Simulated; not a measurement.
# ZrCd: convergence with smearing width

ZrCd:

```
CELL_PARAMETERS angstrom
3.10285 0.00000 0.00000
0.00000 3.10285 0.00000
0.00000 0.00000 9.07332
ATOMIC_POSITIONS crystal
Cd 0.50000 0.00000 0.61883
Cd 0.00000 0.50000 0.38117
Zr 0.50000 0.00000 0.12646
Zr 0.00000 0.50000 0.87354
```

The cell comes from a database or a generator and needn't be the stable form of this composition.

- Program: an electronic-structure code
- Task: convergence study
- Functional: HSE06
- Potentials or basis: built-in PAW
- Cutoff: 420 eV (not typed: the program's choice for these potentials)
- k mesh: 5 × 5 × 2
- Occupations: fermi-dirac, width 0.3 eV
- Spin: no spin polarisation

These are the settings of the first run; the series varies smearing width, with any setting tied to it.

Hardware: 2 threads of Arm Neoverse V1, with other jobs on the host.

The values tried are 0.3 eV, 0.2 eV, 0.15 eV, 0.1 eV, 0.05 eV, 0.025 eV, 0.01 eV, 0.005 eV, loosest first. From which on does the pressure stay within 0.1 GPa of the tightest run that finished?

From 0.15 eV on.

```csv
smearing width,"energy less the tightest run, at zero smearing (meV/atom)",pressure (GPa),largest force (eV/Å),SCF cycles,CPU time (s),peak memory (GiB)
0.3 eV,1.94,1.20,0.064,24,65,1.3
0.2 eV,-1.25,0.83,0.121,27,66,1.3
0.15 eV,-1.14,0.71,0.095,27,68,1.3
0.1 eV,-0.35,0.62,0.046,27,69,1.3
0.05 eV,0.29,0.59,0.116,27,62,1.3
0.025 eV,0.28,0.65,0.215,37,81,1.3
0.01 eV,0.01,0.68,0.296,39,80,1.3
0.005 eV,0.00,0.69,0.298,40,84,1.3
```

Against the tightest run, the energy stays within 1 meV/atom from 0.1 eV on; the largest force stays within 0.005 eV/Å from 0.01 eV on. Narrower smearing needs a denser k mesh, so at a fixed mesh the narrowest width isn't the most accurate. The tightest run that finished is the yardstick and may itself not be fully converged.

Caveat, for the tightest run too: the k mesh is coarse (spacing up to 0.40 Å⁻¹), so the values aren't converged, least of all with exact exchange; the PAW data sets come from PBE, with cores solved anew for the run's functional, which leaves a small shift of forces and pressure; the thresholds are loose for stress.
